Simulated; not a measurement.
# Ta: candidate structures, part 2 of 3

Aim: relax 2 candidate structures of Ta by the same steps and rank them by energy.

DFT r2SCAN, scalar-relativistic, plane waves, PAW.

**6. Coarse relaxation (candidate B)**

The input, input.yaml:

```yaml
crystal:
  lattice:
    - [0.0, 2.0859058039, 2.0859058039]
    - [2.0859058039, 0.0, 2.0859058039]
    - [2.0859058039, 2.0859058039, 0.0]
  atoms:
    - { symbol: Ta, position: [0.0, 0.0, 0.0] }
basis:
  ecutwfc: 500
kpoints:
  mp_grid: { grid: [8, 8, 8] }
hamiltonian:
  xc: r2scan
scf:
  occupations: { method: gaussian, width: 0.1 }
  lower_state_search: "off"
output:
  forces: true
  stress: true
  eigenvalues: true
relax:
  adjacent_minimum: "off"
  f_tol: 0.04
  max_steps: 70
  cell: { stress_tol: 0.4 }
```

The program printed:

```text
Warning: RAYON_NUM_THREADS=1 ignored (pool sized by the plan → 1); use --threads N
Engine: dft, aarch64-unknown-linux-gnu
Pseudopotentials: kind: paw
Pseudopotential: Ta, paw, valence charge 13, recommended cutoff 500 eV (meta_gga), Ta.paw
Functional definition: r2SCAN
  parameter k0 = 0.174
  parameter k1 = 0.065
  parameter a1 = 4.9479
  exchange = r2scan_x(k0 = k0, k1 = k1, a1 = a1)
  correlation = r2scan_c
Crystal: 1 atoms, lattice volume = 18.152 Å³
Basis set: ecut = 500 eV, 459 PW (Γ), exchange–correlation on 96×96×96 points (64 copies of the dense FFT grid, shifted against one another)
Bands: 11, of which v1, the nominal top of the filled ones, is band 7 counted from 1 (6 counted from 0)
Symmetry: 48 space group operations
Space group: Fm-3m (ITA 225), of the structure as read, at distance tolerance 2.6e-5 Å
k-points: 29 of 512
Non-local potential: Ta, projectors of the file, l = 0: 3, l = 1: 2, l = 2: 2, l = 3: 1
PAW form: soft (Blöchl's): semilocal exchange-correlation on the pseudo side does not see the compensation charge
PAW frozen core: Ta, regenerated for the run's functional (the file was generated under x = pbe(κ = 0.804, μ = 0.2195149727645171), c = pbe(β = 0.06672455060314922))
PAW one-centre angular grid: Ta, 590 points (default); XC on 160 Gauss nodes
Initial density: superposition of atomic densities (neutral atoms: chi_scale 0, normalization atom), corrected by the library's trained network
Initial wavefunctions: pseudopotential atomic-orbital guess
Functional: x = r2scan, c = r2scan; τ floored in thin density (d = 2e-4 eV/Å³)
SCF iter   1: F=-9944.057133 eV  HF=-9944.035256 eV  |F-HF|=2.19e-2  |Δ(HF+E_count)|=         —  Δρ=7.77e-3  dr2=3.74e-3  dr2_τ=1.80e-2  ethr=1.77e-3  ⟨swp⟩=5.7  Hψ=1903  notcnv=0
preconditioner: auto → none  [metal: Δε(μ)=0.056 eV  Ē_g=8.520 eV  σ=0.100 eV  W_gap=0.29  n_scr=0 (ndim 8)  ℏωp=19.5 eV  f_vac=0.000  D(μ)=1.97/eV (n_scr^D=26)]
SCF iter   2: F=-9944.058449 eV  HF=-9944.057252 eV  |F-HF|=1.20e-3  |Δ(HF+E_count)|=   2.20e-2  Δρ=4.86e-3  dr2=1.53e-3  dr2_τ=3.26e-4  ethr=2.87e-5  ⟨swp⟩=2.9  Hψ=791  notcnv=0  defer=11
SCF iter   3: F=-9944.058575 eV  HF=-9944.058498 eV  |F-HF|=7.70e-5  |Δ(HF+E_count)|=   1.25e-3  Δρ=1.19e-3  dr2=1.12e-4  dr2_τ=4.43e-5  ethr=1.18e-5  ⟨swp⟩=2.1  Hψ=454  notcnv=0  defer=11
SCF iter   4: F=-9944.058586 eV  HF=-9944.058583 eV  |F-HF|=2.78e-6  |Δ(HF+E_count)|=   8.52e-5  Δρ=3.00e-4  dr2=6.95e-6  dr2_τ=1.43e-6  ethr=8.65e-7  ⟨swp⟩=2.2  Hψ=464  notcnv=0  defer=11
SCF iter   5: F=-9944.058587 eV  HF=-9944.058587 eV  |F-HF|=7.68e-8  |Δ(HF+E_count)|=   3.12e-6  Δρ=5.60e-5  dr2=2.85e-7  dr2_τ=1.65e-8  ethr=5.35e-8  ⟨swp⟩=2.0  Hψ=486  notcnv=0  defer=11
SCF iter   6: F=-9944.058587 eV  HF=-9944.058587 eV  |F-HF|=1.47e-10  |Δ(HF+E_count)|=   1.01e-7  Δρ=1.76e-6  dr2=2.47e-10  dr2_τ=2.04e-10  ethr=7.69e-10  ⟨swp⟩=6.5  Hψ=1356  notcnv=0
SCF 1 converged in 6 iterations: F = -9944.058587 eV  dr2 = 2.47e-10
relax step   1: F+E_penalty+E_count = -9944.05858662 eV  Δ(F+E_penalty+E_count) = +0.000e0 eV  max|allowed force component| = 0.000e0 eV/Å  Δτ_max = 0.0000 Å  P = +6.998 GPa  Ω = 18.152 Å³  (6 SCF iters, dr2 threshold 1.00e-7 eV, accepted)
Crystal: 1 atoms, lattice volume = 20.702 Å³
Basis set: ecut = 500 eV, 531 PW (Γ), exchange–correlation on 96×96×96 points (64 copies of the dense FFT grid, shifted against one another)
Initial density: handed on by an earlier stage of this run
Initial wavefunctions: those handed on with the density
iter 1 solved again at ethr=3.16e-5 eV; its pass at ethr=3.10e-3 eV (dr2=4.11e-3 eV) is discarded
SCF iter   1: F=-9943.948048 eV  HF=-9943.666101 eV  |F-HF|=2.82e-1  |Δ(HF+E_count)|=         —  Δρ=4.42e-3  dr2=3.40e-3  dr2_τ=2.12e-1  ethr=3.16e-5  ⟨swp⟩=1.6  Hψ=2453  notcnv=0
preconditioner: auto → none  [metal: Δε(μ)=0.035 eV  Ē_g=7.431 eV  σ=0.100 eV  W_gap=0.20  n_scr=8 (ndim 8)  ℏωp=18.2 eV  f_vac=0.000  D(μ)=1.80/eV (n_scr^D=14)]
SCF iter   2: F=-9943.958073 eV  HF=-9943.956864 eV  |F-HF|=1.21e-3  |Δ(HF+E_count)|=   2.91e-1  Δρ=3.03e-3  dr2=8.25e-4  dr2_τ=1.16e-4  ethr=2.61e-5  ⟨swp⟩=2.1  Hψ=641  notcnv=0
SCF iter   3: F=-9943.958186 eV  HF=-9943.957948 eV  |F-HF|=2.38e-4  |Δ(HF+E_count)|=   1.08e-3  Δρ=1.37e-3  dr2=1.64e-4  dr2_τ=3.03e-5  ethr=6.34e-6  ⟨swp⟩=2.2  Hψ=373  notcnv=0
SCF iter   4: F=-9943.958207 eV  HF=-9943.958203 eV  |F-HF|=4.08e-6  |Δ(HF+E_count)|=   2.55e-4  Δρ=2.33e-4  dr2=5.21e-6  dr2_τ=1.34e-6  ethr=1.26e-6  ⟨swp⟩=3.0  Hψ=492  notcnv=0
SCF iter   5: F=-9943.958208 eV  HF=-9943.958207 eV  |F-HF|=2.41e-7  |Δ(HF+E_count)|=   4.41e-6  Δρ=5.72e-5  dr2=3.76e-7  dr2_τ=2.50e-8  ethr=4.01e-8  ⟨swp⟩=2.8  Hψ=497  notcnv=0
SCF iter   6: F=-9943.958208 eV  HF=-9943.958208 eV  |F-HF|=1.07e-8  |Δ(HF+E_count)|=   2.62e-7  Δρ=1.25e-5  dr2=1.65e-8  dr2_τ=1.63e-9  ethr=7.69e-10  ⟨swp⟩=5.8  Hψ=1517  notcnv=0
SCF 2 converged in 6 iterations: F = -9943.958208 eV  dr2 = 1.65e-8
relax step   2: F+E_penalty+E_count = -9943.95820775 eV  Δ(F+E_penalty+E_count) = +1.004e-1 eV  max|allowed force component| = 0.000e0 eV/Å  Δτ_max = 0.0000 Å  P = -17.013 GPa  Ω = 20.702 Å³  energy of the carried Pulay correction = -8.859e-4 eV  (6 SCF iters, dr2 threshold 1.00e-7 eV, rejected (line search))
Crystal: 1 atoms, lattice volume = 18.827 Å³
iter 1 solved again at ethr=1.53e-5 eV; its pass at ethr=3.10e-3 eV (dr2=1.99e-3 eV) is discarded
SCF iter   1: F=-9944.062959 eV  HF=-9943.932300 eV  |F-HF|=1.31e-1  |Δ(HF+E_count)|=         —  Δρ=3.44e-3  dr2=2.01e-3  dr2_τ=9.88e-2  ethr=1.53e-5  ⟨swp⟩=1.0  Hψ=2518  notcnv=0
preconditioner: auto → none  [metal: Δε(μ)=0.026 eV  Ē_g=8.226 eV  σ=0.100 eV  W_gap=0.14  n_scr=0 (ndim 8)  ℏωp=19.1 eV  f_vac=0.000  D(μ)=1.87/eV (n_scr^D=26)]
SCF iter   2: F=-9944.070807 eV  HF=-9944.069976 eV  |F-HF|=8.31e-4  |Δ(HF+E_count)|=   1.38e-1  Δρ=2.28e-3  dr2=4.42e-4  dr2_τ=1.44e-4  ethr=1.53e-5  ⟨swp⟩=2.9  Hψ=673  notcnv=0
SCF iter   3: F=-9944.070871 eV  HF=-9944.070679 eV  |F-HF|=1.92e-4  |Δ(HF+E_count)|=   7.03e-4  Δρ=1.32e-3  dr2=1.41e-4  dr2_τ=2.07e-5  ethr=3.40e-6  ⟨swp⟩=2.3  Hψ=466  notcnv=0
SCF iter   4: F=-9944.070888 eV  HF=-9944.070887 eV  |F-HF|=9.54e-7  |Δ(HF+E_count)|=   2.08e-4  Δρ=7.91e-5  dr2=5.95e-7  dr2_τ=1.65e-7  ethr=1.08e-6  ⟨swp⟩=2.2  Hψ=482  notcnv=0
SCF iter   5: F=-9944.070889 eV  HF=-9944.070889 eV  |F-HF|=3.76e-9  |Δ(HF+E_count)|=   1.11e-6  Δρ=1.18e-5  dr2=8.74e-9  dr2_τ=2.20e-9  ethr=4.58e-9  ⟨swp⟩=2.1  Hψ=478  notcnv=0
SCF iter   6: F=-9944.070889 eV  HF=-9944.070889 eV  |F-HF|=3.02e-10  |Δ(HF+E_count)|=   4.87e-9  Δρ=1.91e-6  dr2=4.16e-10  dr2_τ=5.74e-10  ethr=4.92e-12  ⟨swp⟩=6.0  Hψ=1440  notcnv=0
SCF 3 converged in 6 iterations: F = -9944.070889 eV  dr2 = 4.16e-10
relax step   3: F+E_penalty+E_count = -9944.07088855 eV  Δ(F+E_penalty+E_count) = -1.230e-2 eV  max|allowed force component| = 0.000e0 eV/Å  Δτ_max = 0.0000 Å  P = -0.857 GPa  Ω = 18.827 Å³  energy of the carried Pulay correction = -2.466e-4 eV  (6 SCF iters, accepted)
Crystal: 1 atoms, lattice volume = 18.751 Å³
iter 1 solved again at ethr=4.72e-8 eV; its pass at ethr=3.10e-3 eV (dr2=6.13e-6 eV) is discarded
SCF iter   1: F=-9944.071113 eV  HF=-9944.070837 eV  |F-HF|=2.75e-4  |Δ(HF+E_count)|=         —  Δρ=1.55e-4  dr2=4.19e-6  dr2_τ=1.93e-4  ethr=4.72e-8  ⟨swp⟩=2.4  Hψ=2233  notcnv=0
preconditioner: auto → none  [metal: Δε(μ)=0.056 eV  Ē_g=8.263 eV  σ=0.100 eV  W_gap=0.31  n_scr=0 (ndim 8)  ℏωp=19.2 eV  f_vac=0.000  D(μ)=1.72/eV (n_scr^D=14)]
SCF iter   2: F=-9944.071127 eV  HF=-9944.071126 eV  |F-HF|=1.53e-6  |Δ(HF+E_count)|=   2.88e-4  Δρ=9.70e-5  dr2=7.20e-7  dr2_τ=2.07e-7  ethr=3.22e-8  ⟨swp⟩=2.7  Hψ=540  notcnv=0
SCF iter   3: F=-9944.071127 eV  HF=-9944.071127 eV  |F-HF|=3.00e-7  |Δ(HF+E_count)|=   1.34e-6  Δρ=5.10e-5  dr2=1.95e-7  dr2_τ=3.46e-8  ethr=5.54e-9  ⟨swp⟩=2.7  Hψ=470  notcnv=0
SCF iter   4: F=-9944.071127 eV  HF=-9944.071127 eV  |F-HF|=1.78e-10  |Δ(HF+E_count)|=   3.24e-7  Δρ=1.86e-6  dr2=4.32e-10  dr2_τ=1.18e-10  ethr=7.69e-10  ⟨swp⟩=5.8  Hψ=1445  notcnv=0
SCF 4 converged in 4 iterations: F = -9944.071127 eV  dr2 = 4.32e-10
relax step   4: F+E_penalty+E_count = -9944.07112726 eV  Δ(F+E_penalty+E_count) = -2.387e-4 eV  max|allowed force component| = 0.000e0 eV/Å  Δτ_max = 0.0000 Å  P = -0.029 GPa  Ω = 18.751 Å³  energy of the carried Pulay correction = -2.193e-4 eV  (4 SCF iters, dr2 threshold 1.00e-7 eV, accepted)
Initial wavefunctions: pseudopotential atomic-orbital guess (no wavefunctions were taken with the density)
iter 1 solved again at ethr=3.19e-8 eV; its pass at ethr=3.10e-3 eV (dr2=4.14e-6 eV) is discarded
SCF iter   1: F=-9944.071369 eV  HF=-9944.071359 eV  |F-HF|=9.83e-6  |Δ(HF+E_count)|=         —  Δρ=1.51e-4  dr2=2.03e-7  dr2_τ=1.57e-6  ethr=3.19e-8  ⟨swp⟩=3.6  Hψ=2848  notcnv=0
preconditioner: auto → none  [metal: Δε(μ)=0.057 eV  Ē_g=8.262 eV  σ=0.100 eV  W_gap=0.31  n_scr=0 (ndim 8)  ℏωp=19.2 eV  f_vac=0.000  D(μ)=1.72/eV (n_scr^D=14)]
SCF iter   2: F=-9944.071369 eV  HF=-9944.071366 eV  |F-HF|=2.48e-6  |Δ(HF+E_count)|=   7.39e-6  Δρ=7.52e-5  dr2=4.84e-8  dr2_τ=3.20e-7  ethr=1.56e-9  ⟨swp⟩=2.2  Hψ=400  notcnv=0
SCF iter   3: F=-9944.071369 eV  HF=-9944.071369 eV  |F-HF|=3.65e-9  |Δ(HF+E_count)|=   2.49e-6  Δρ=3.59e-6  dr2=4.17e-10  dr2_τ=6.41e-10  ethr=4.92e-12  ⟨swp⟩=4.1  Hψ=1441  notcnv=0
SCF iter   4: F=-9944.071369 eV  HF=-9944.071369 eV  |F-HF|=3.64e-12  |Δ(HF+E_count)|=   3.76e-9  Δρ=4.78e-7  dr2=2.91e-11  dr2_τ=1.32e-11  ethr=3.21e-12  ⟨swp⟩=4.3  Hψ=962  notcnv=0
SCF 5 converged in 4 iterations: F = -9944.071369 eV  dr2 = 2.91e-11
relax step   5: F+E_penalty+E_count = -9944.07136892 eV  Δ(F+E_penalty+E_count) = -2.417e-4 eV  max|allowed force component| = 0.000e0 eV/Å  Δτ_max = 0.0000 Å  P = -0.023 GPa  Ω = 18.751 Å³  stress off target by 2.32e-2 GPa  SCF on the basis re-selected at this cell (its energy is not comparable with the rows above)  (4 SCF iters)
basis re-selected at this cell: Δ(F+E_penalty+E_count) = -2.417e-4 eV, ΔP = +0.006 GPa vs the last step (what re-selecting the basis moved, of the pressure what is left beyond the Pulay correction that the steps carried, after the strain that the cell walked since its last selection, with what the two solves' SCF thresholds leave and, on support functions, any second-order correction that the steps lacked; it is no measure of the basis error at this ecutwfc). This SCF's stress stands 2.32e-2 GPa from its target on what of the cell is left free (relax.cell.stress_tol is 4.00e-1 GPa) and its largest allowed force component is 0.00e0 eV/Å (relax.f_tol is 4.00e-2 eV/Å): within both
SCF converged after 4 iterations
Free energy (F): -9944.071369 eV
Harris-Foulkes:  -9944.071369 eV  (|F-HF|=3.64e-12)
Internal energy: -9944.062786 eV  (E = F + TS)
E sigma→0 (E₀):  -9944.067077 eV
Entropy (-TS):   -0.008583 eV (-8.583 meV/atom)
Fermi energy:    18.075594 eV
--- Per-component energies (eV) ---
  E_band       = -127.837147
  E_kinetic    = 365.711881
  E_local      = -569.877516  (includes V_loc(G=0)·N_el)
  E_nonlocal   = 14.164505
  E_hartree    = 196.168464
  E_xc         = -204.021569
  E_vxc        = -221.335240  (∫ρ·V_xc dr)
  E_paw        = -8422.618387  (= ΣΔE_a)
  E_vpaw       = -119.917528  (= ΣTr[D̂ρ^β])
  E_aug_tail   = 0.000082  (compensation charges beyond the density's cutoff)
  E_vtau       = 11.079621  (kinetic-family band-sum trace: ∫τ·v_τ [+ j·A + Jᵃ·Aᵃ] dr)
  E_ewald      = -1322.833966
  E_core_change = -0.756280  (= ΣΔE_core)
  E_smearing   = -0.008583  (= −TS)
  E_closure    = -0.000000  (closes the sum)
  Σ components = -9944.071369   (vs F -9944.071369, Δ=0.00e0)
--- Forces (eV/Å), atoms counted from 1 ---
  atom   1  Ta     0.00000000     0.00000000     0.00000000
  max |Σ_I F_I| component: 1.03e-32 eV/Å
--- Stress (GPa, compression-positive) ---
       -0.023200      -0.000000      -0.000000
       -0.000000      -0.023200       0.000000
       -0.000000      -0.000000      -0.023200
  P = ⅓ Tr σ = -0.0232 GPa (-0.232 kbar)
--- Band table (eV; the first three rows and the last of 29) ---
  k-point 0: bands = ["-51.4062", "-16.7200", "-16.7200", "-16.7200", "9.5074", "18.5527", "18.5527", "18.5527", "21.8154", "21.8154", "30.6586"]
  k-point 1: bands = ["-51.3920", "-16.8867", "-16.7409", "-16.7409", "10.1399", "18.0303", "18.8259", "18.8259", "21.5728", "21.5728", "31.8711"]
  k-point 2: bands = ["-51.3576", "-17.2748", "-16.7912", "-16.7912", "11.6869", "17.2861", "19.0084", "19.0084", "21.8107", "21.8107", "30.8971"]
  k-point 28: bands = ["-51.2764", "-17.4210", "-17.4210", "-17.1196", "15.1698", "16.7678", "16.7678", "20.2773", "24.7666", "28.5339", "28.7245"]
--- Relaxed structure (4 steps of the walk, 3 accepted, 1 SCFs on fresh bases) ---
  F+E_penalty+E_count = -9944.07136892 eV   max|allowed force component| = 0.000e0 eV/Å   (the final SCF, on the basis selected at the relaxed cell)
  cell:  # Å, volume = 18.7512 Å³
    - [-2.2292252643918205e-34, 2.1086254842786847, 2.1086254842786847]
    - [2.1086254842786847, -2.9935310693261586e-34, 2.1086254842786847]
    - [2.1086254842786847, 2.1086254842786847, 2.547686016447795e-35]
  atoms:
    - { symbol: Ta, position: [0.0, 0.0, 0.0] }
```

It took 6.8 s on 1 thread of an Arm CPU, shared host; peak memory 0.32 GiB.

Relaxation path:

| step | E - E(step 1) (eV/cell) | largest force component (eV/Å) | pressure (GPa) | volume (Å³) |
| --- | --- | --- | --- | --- |
| 1 | 0.0000 | 0.0000 | 7.00 | 18.15 |
| 2 | 0.1004 | 0.0000 | -17.01 | 20.70 |
| 3 | -0.0123 | 0.0000 | -0.86 | 18.83 |
| 4 | -0.0125 | 0.0000 | -0.03 | 18.75 |
| 5 | -0.0128 | 0.0000 | -0.02 | 18.75 |

Step 1 is the start. Step 5 repeats the geometry before it on a plane-wave basis chosen anew for that cell, so its energy need not be comparable with the rows above. The walk judges its steps with a correction for the finite basis (Pulay term) that this column leaves out, so accepted steps can climb here and lower ones be refused.

Lengths and angles in the start's conventional setting:

|  | before | after | change |
| --- | --- | --- | --- |
| a (Å) | 4.172 | 4.217 | +1.1 % |
| b (Å) | 4.172 | 4.217 | +1.1 % |
| c (Å) | 4.172 | 4.217 | +1.1 % |
| volume (Å³/atom) | 18.15 | 18.75 | +3.3 % |
| shortest distance (Å) | 2.950 | 2.982 | +1.1 % |
| space group (0.01 Å) | Fm-3m | Fm-3m | same |

The run keeps the 48 symmetry operations of the start, so it could not have lowered the symmetry.

(Continued in part 3 of 3.)
